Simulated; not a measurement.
# AlGaH (doublet): RPA-PBE over a scan of the distance Al1–Ga2, 6-31G

How well do these functionals follow the top wave-function level for AlGaH (doublet) over a scan of the distance Al1–Ga2?

Computed with an electronic-structure code, Gaussian basis. Level: 6-31G, all electrons in the functionals, frozen cores in the correlation of double hybrids and RPA.

The runs, in order: RPA-PBE, at 2.103 Å; 2.400 Å; 2.671 Å; 2.954 Å; 3.202 Å; 3.735 Å; 4.197 Å; 4.874 Å; 5.762 Å; 7.322 Å; 8.916 Å.

15 further runs of the same task are left out: 14 that didn't finish, 1 set aside as unsound or not needed.

**1. The system**

The geometry derives from a PBE0/def2-TZVP stationary point (not a proven minimum). One bond is set to the value named and the two fragments are kept rigid. No spin-orbit coupling is included. The filled d shell of Ga may be among the frozen orbitals whatever the setting's name suggests; the logs give the count.

3 atoms, charge 0, spin multiplicity 2.

Atoms are counted from 1 here; the program's logs count them from 0.

Bond lengths: Al1–Ga2 2.671 Å, Al1–H3 1.622 Å. Angles: Ga2–Al1–H3 180.0°.

Coordinates:

```xyz
3
AlGaH
Al    0.0000    0.0000    0.3496
Ga    0.0000    0.0000   -2.3209
H     0.0000    0.0000    1.9714
```

No dispersion term is added.

The geometry shown and the zero of energy belong to the point 2.671 Å. The yardstick, FCI, and other wave-function levels (R restricted, U unrestricted, valence and pair active spaces) come from earlier runs.

**2. RPA-PBE, 2.103 Å**

File in.yaml:

```yaml
crystal:
  periodic: [false, false, false]
  atoms:
    - {symbol: Al, position_ang: [0.000000, 0.000000, 0.160400]}
    - {symbol: Ga, position_ang: [0.000000, 0.000000, -1.942600]}
    - {symbol: H, position_ang: [0.000000, 0.000000, 1.782200]}
basis:
  gaussian: {orbitals: 6-31G}
magnetization: {spin_polarized: true, initial_magnetization: 1}
hamiltonian: {xc: {name: PBE}}
correlation: {method: rpa, electrons: outside_noble_gas}
```

Launch:

```bash
$ dft run in.yaml --threads 1 --pin off --events-out ev --progress --plain --max-ram 2393MiB
```

What it wrote:

```text
Functional definition: PBE
  name "PBE"
  cite "Perdew, Burke & Ernzerhof, Phys. Rev. Lett. 77, 3865 (1996) doi:10.1103/PhysRevLett.77.3865"
  parent pbe
  parameter kappa = 0.804
  parameter beta = 0.06672455060314922
  exchange = pbe_x(kappa = kappa, mu = beta*pi^2/3)
  correlation = pbe_c(beta = beta)
420 factors; integrals over basis functions are off by at most 1.4e-4 eV
mean field evaluation 1: about -58965.2954 eV, gradient 9.9e0 eV
mean field evaluation 2: about -58965.2921 eV, gradient 9.9e0 eV
mean field evaluation 4: about -58964.9351 eV, gradient 9.1e0 eV
mean field evaluation 8: about -58965.8169 eV, gradient 4.6e-2 eV
mean field evaluation 16: about -58965.8168 eV, gradient 2.8e-5 eV
mean field evaluation 32: about -58965.7984 eV, gradient 1.3e0 eV
mean field evaluation 64: about -58965.8199 eV, gradient 6.0e-3 eV
mean field evaluation 96: about -58965.6721 eV, gradient 1.7e-6 eV
mean field evaluation 128: about -58965.9537 eV, gradient 7.4e-1 eV
mean field evaluation 160: about -58965.6931 eV, gradient 2.2e-1 eV
mean field evaluation 192: about -58965.2975 eV, gradient 9.9e0 eV
mean field evaluation 224: about -58965.1545 eV, gradient 1.5e-2 eV
mean field -58965.97000677 eV, -2166.9594291789 hartree, gradient 2.7e-6 eV, S^2 1.432042; 19 other end points of the search recorded, 0 dependent functions left out
19 core orbitals not correlated: weight in the atoms' cores, before any rotation towards them, 0.986 or more for the frozen orbitals, at most 0.007 for the correlated occupied ones
reference -58919.82400897 eV, -2165.2635950385 hartree; 4, 3 occupied and 21, 22 virtual orbitals, 420 factors
Total energy: -58923.42640989 eV, -2165.3959808307 hartree
```

It took 14 s on 1 thread of Arm Neoverse V2, shared host.

From the report: ⟨S²⟩ of the determinant 1.432 (pure doublet: 0.75). The determinant is far from a pure spin state, so its energy mixes those of several spin states (harmless only where they are near-degenerate, as at dissociation).

**3. RPA-PBE, 2.400 Å**

File in.yaml:

```yaml
crystal:
  periodic: [false, false, false]
  atoms:
    - {symbol: Al, position_ang: [0.000000, 0.000000, 0.259400]}
    - {symbol: Ga, position_ang: [0.000000, 0.000000, -2.140600]}
    - {symbol: H, position_ang: [0.000000, 0.000000, 1.881200]}
basis:
  gaussian: {orbitals: 6-31G}
magnetization: {spin_polarized: true, initial_magnetization: 1}
hamiltonian: {xc: {name: PBE}}
correlation: {method: rpa, electrons: outside_noble_gas}
```

Same command.

What it wrote:

```text
Functional definition: PBE
  name "PBE"
  cite "Perdew, Burke & Ernzerhof, Phys. Rev. Lett. 77, 3865 (1996) doi:10.1103/PhysRevLett.77.3865"
  parent pbe
  parameter kappa = 0.804
  parameter beta = 0.06672455060314922
  exchange = pbe_x(kappa = kappa, mu = beta*pi^2/3)
  correlation = pbe_c(beta = beta)
420 factors; integrals over basis functions are off by at most 1.5e-4 eV
mean field evaluation 1: about -58966.6160 eV, gradient 9.0e0 eV
mean field evaluation 2: about -58966.6123 eV, gradient 9.0e0 eV
mean field evaluation 4: about -58967.0603 eV, gradient 1.9e0 eV
mean field evaluation 8: about -58967.0858 eV, gradient 4.1e-2 eV
mean field evaluation 16: about -58967.0858 eV, gradient 5.2e-6 eV
mean field evaluation 32: about -58966.1847 eV, gradient 1.4e-2 eV
mean field evaluation 64: about -58966.7433 eV, gradient 3.3e0 eV
mean field evaluation 96: about -58967.0112 eV, gradient 7.1e-1 eV
mean field evaluation 128: about -58966.9226 eV, gradient 2.6e0 eV
mean field evaluation 160: about -58967.0868 eV, gradient 3.9e-1 eV
mean field -58967.08581312 eV, -2167.0004343057 hartree, gradient 4.9e-7 eV, S^2 0.751928; 14 other end points of the search recorded, 0 dependent functions left out
19 core orbitals not correlated: weight in the atoms' cores, before any rotation towards them, 0.995 or more for the frozen orbitals, at most 0.003 for the correlated occupied ones
reference -58921.00444079 eV, -2165.3069751076 hartree; 4, 3 occupied and 21, 22 virtual orbitals, 420 factors
Total energy: -58924.89772694 eV, -2165.4500507350 hartree
```

It took 12 s on 1 thread of Arm Neoverse V2, shared host.

From the report: ⟨S²⟩ of the determinant 0.752 (pure doublet: 0.75).

**4. RPA-PBE, 2.671 Å**

File in.yaml:

```yaml
crystal:
  periodic: [false, false, false]
  atoms:
    - {symbol: Al, position_ang: [0.000000, 0.000000, 0.349567]}
    - {symbol: Ga, position_ang: [0.000000, 0.000000, -2.320933]}
    - {symbol: H, position_ang: [0.000000, 0.000000, 1.971367]}
basis:
  gaussian: {orbitals: 6-31G}
magnetization: {spin_polarized: true, initial_magnetization: 1}
hamiltonian: {xc: {name: PBE}}
correlation: {method: rpa, electrons: outside_noble_gas}
```

Launched as before.

What it wrote:

```text
Functional definition: PBE
  name "PBE"
  cite "Perdew, Burke & Ernzerhof, Phys. Rev. Lett. 77, 3865 (1996) doi:10.1103/PhysRevLett.77.3865"
  parent pbe
  parameter kappa = 0.804
  parameter beta = 0.06672455060314922
  exchange = pbe_x(kappa = kappa, mu = beta*pi^2/3)
  correlation = pbe_c(beta = beta)
420 factors; integrals over basis functions are off by at most 2.1e-4 eV
mean field evaluation 1: about -58966.9109 eV, gradient 8.9e0 eV
mean field evaluation 2: about -58966.9086 eV, gradient 8.9e0 eV
mean field evaluation 4: about -58967.2286 eV, gradient 3.3e0 eV
mean field evaluation 8: about -58967.3908 eV, gradient 4.7e-2 eV
mean field evaluation 16: about -58967.3893 eV, gradient 8.3e-1 eV
mean field evaluation 32: about -58965.4242 eV, gradient 3.1e0 eV
mean field evaluation 64: about -58965.9937 eV, gradient 9.4e-3 eV
mean field -58967.39080306 eV, -2167.0116424796 hartree, gradient 8.3e-6 eV, S^2 0.751620; 5 other end points of the search recorded, 0 dependent functions left out
19 core orbitals not correlated: weight in the atoms' cores, before any rotation towards them, 0.997 or more for the frozen orbitals, at most 0.001 for the correlated occupied ones
reference -58921.36795842 eV, -2165.3203341342 hartree; 4, 3 occupied and 21, 22 virtual orbitals, 420 factors
Total energy: -58925.32734291 eV, -2165.4658388306 hartree
```

It took 3.8 s on 1 thread of Arm Neoverse V2, shared host.

From the report: ⟨S²⟩ of the determinant 0.752 (pure doublet: 0.75).

**5. RPA-PBE, 2.954 Å**

File in.yaml:

```yaml
crystal:
  periodic: [false, false, false]
  atoms:
    - {symbol: Al, position_ang: [0.000000, 0.000000, 0.444067]}
    - {symbol: Ga, position_ang: [0.000000, 0.000000, -2.509933]}
    - {symbol: H, position_ang: [0.000000, 0.000000, 2.065867]}
basis:
  gaussian: {orbitals: 6-31G}
magnetization: {spin_polarized: true, initial_magnetization: 1}
hamiltonian: {xc: {name: PBE}}
correlation: {method: rpa, electrons: outside_noble_gas}
```

The command is unchanged.

What it wrote:

```text
Functional definition: PBE
  name "PBE"
  cite "Perdew, Burke & Ernzerhof, Phys. Rev. Lett. 77, 3865 (1996) doi:10.1103/PhysRevLett.77.3865"
  parent pbe
  parameter kappa = 0.804
  parameter beta = 0.06672455060314922
  exchange = pbe_x(kappa = kappa, mu = beta*pi^2/3)
  correlation = pbe_c(beta = beta)
420 factors; integrals over basis functions are off by at most 3.2e-4 eV
mean field evaluation 1: about -58966.7567 eV, gradient 9.2e0 eV
mean field evaluation 2: about -58966.7552 eV, gradient 9.2e0 eV
mean field evaluation 4: about -58966.8304 eV, gradient 5.1e0 eV
mean field evaluation 8: about -58967.3346 eV, gradient 7.3e-2 eV
mean field evaluation 16: about -58967.3347 eV, gradient 6.1e-6 eV
mean field evaluation 32: about -58965.8911 eV, gradient 1.4e0 eV
mean field -58967.33467813 eV, -2167.0095799263 hartree, gradient 4.8e-6 eV, S^2 0.751186; 5 other end points of the search recorded, 0 dependent functions left out
19 core orbitals not correlated: weight in the atoms' cores, before any rotation towards them, 0.998 or more for the frozen orbitals, at most 0.001 for the correlated occupied ones
reference -58921.31724227 eV, -2165.3184703500 hartree; 4, 3 occupied and 21, 22 virtual orbitals, 420 factors
Total energy: -58925.37647978 eV, -2165.4676445773 hartree
```

It took 2.6 s on 1 thread of Arm Neoverse V2, shared host.

From the report: ⟨S²⟩ of the determinant 0.751 (pure doublet: 0.75).

From 2.671 Å: -4.7 kJ/mol.

**6. RPA-PBE, 3.202 Å**

File in.yaml:

```yaml
crystal:
  periodic: [false, false, false]
  atoms:
    - {symbol: Al, position_ang: [0.000000, 0.000000, 0.526733]}
    - {symbol: Ga, position_ang: [0.000000, 0.000000, -2.675267]}
    - {symbol: H, position_ang: [0.000000, 0.000000, 2.148533]}
basis:
  gaussian: {orbitals: 6-31G}
magnetization: {spin_polarized: true, initial_magnetization: 1}
hamiltonian: {xc: {name: PBE}}
correlation: {method: rpa, electrons: outside_noble_gas}
```

Launched as before.

What it wrote:

```text
Functional definition: PBE
  name "PBE"
  cite "Perdew, Burke & Ernzerhof, Phys. Rev. Lett. 77, 3865 (1996) doi:10.1103/PhysRevLett.77.3865"
  parent pbe
  parameter kappa = 0.804
  parameter beta = 0.06672455060314922
  exchange = pbe_x(kappa = kappa, mu = beta*pi^2/3)
  correlation = pbe_c(beta = beta)
420 factors; integrals over basis functions are off by at most 3.8e-4 eV
mean field evaluation 1: about -58966.4065 eV, gradient 9.7e0 eV
mean field evaluation 2: about -58966.4049 eV, gradient 9.7e0 eV
mean field evaluation 4: about -58966.4641 eV, gradient 5.6e0 eV
mean field evaluation 8: about -58967.1546 eV, gradient 1.9e-1 eV
mean field evaluation 16: about -58967.1552 eV, gradient 5.7e-6 eV
mean field evaluation 32: about -58965.3082 eV, gradient 3.7e-2 eV
mean field evaluation 64: about -58965.4695 eV, gradient 2.9e0 eV
mean field evaluation 96: about -58963.7433 eV, gradient 8.0e0 eV
mean field -58967.15524078 eV, -2167.0029857252 hartree, gradient 5.7e-6 eV, S^2 0.750809; 11 other end points of the search recorded, 0 dependent functions left out
19 core orbitals not correlated: weight in the atoms' cores, before any rotation towards them, 0.999 or more for the frozen orbitals, at most 0.000 for the correlated occupied ones
reference -58921.13526695 eV, -2165.3117828803 hartree; 4, 3 occupied and 21, 22 virtual orbitals, 420 factors
Total energy: -58925.28159469 eV, -2165.4641576143 hartree
```

Run time: 6.5 s. Hardware: 1 thread of Arm Neoverse V2, shared host.

From the report: ⟨S²⟩ of the determinant 0.751 (pure doublet: 0.75).

From 2.671 Å: +4.4 kJ/mol.

**7. RPA-PBE, 3.735 Å**

File in.yaml:

```yaml
crystal:
  periodic: [false, false, false]
  atoms:
    - {symbol: Al, position_ang: [0.000000, 0.000000, 0.704400]}
    - {symbol: Ga, position_ang: [0.000000, 0.000000, -3.030600]}
    - {symbol: H, position_ang: [0.000000, 0.000000, 2.326200]}
basis:
  gaussian: {orbitals: 6-31G}
magnetization: {spin_polarized: true, initial_magnetization: 1}
hamiltonian: {xc: {name: PBE}}
correlation: {method: rpa, electrons: outside_noble_gas}
```

The command is unchanged.

What it wrote:

```text
Functional definition: PBE
  name "PBE"
  cite "Perdew, Burke & Ernzerhof, Phys. Rev. Lett. 77, 3865 (1996) doi:10.1103/PhysRevLett.77.3865"
  parent pbe
  parameter kappa = 0.804
  parameter beta = 0.06672455060314922
  exchange = pbe_x(kappa = kappa, mu = beta*pi^2/3)
  correlation = pbe_c(beta = beta)
420 factors; integrals over basis functions are off by at most 4.4e-4 eV
mean field evaluation 1: about -58965.3270 eV, gradient 1.1e1 eV
mean field evaluation 2: about -58965.3254 eV, gradient 1.1e1 eV
mean field evaluation 4: about -58966.1757 eV, gradient 4.5e0 eV
mean field evaluation 8: about -58966.7076 eV, gradient 1.9e-1 eV
mean field evaluation 16: about -58966.7079 eV, gradient 4.1e-5 eV
mean field evaluation 32: about -58966.7079 eV, gradient 5.8e-6 eV
mean field evaluation 64: about -58965.9378 eV, gradient 2.2e-1 eV
mean field evaluation 96: about -58966.5665 eV, gradient 1.5e0 eV
mean field evaluation 128: about -58962.3474 eV, gradient 9.0e0 eV
mean field -58966.70791894 eV, -2166.9865469507 hartree, gradient 2.0e-6 eV, S^2 0.750515; 14 other end points of the search recorded, 0 dependent functions left out
19 core orbitals not correlated: weight in the atoms' cores, before any rotation towards them, 1.000 or more for the frozen orbitals, at most 0.000 for the correlated occupied ones
reference -58920.78918996 eV, -2165.2990647858 hartree; 4, 3 occupied and 21, 22 virtual orbitals, 420 factors
Total energy: -58925.01087541 eV, -2165.4542088643 hartree
```

Wall time 6.5 s (1 thread of Arm Neoverse V2, shared host).

From the report: ⟨S²⟩ of the determinant 0.751 (pure doublet: 0.75).

From 2.671 Å: +30.5 kJ/mol.

(Continued in part 2 of 2.)
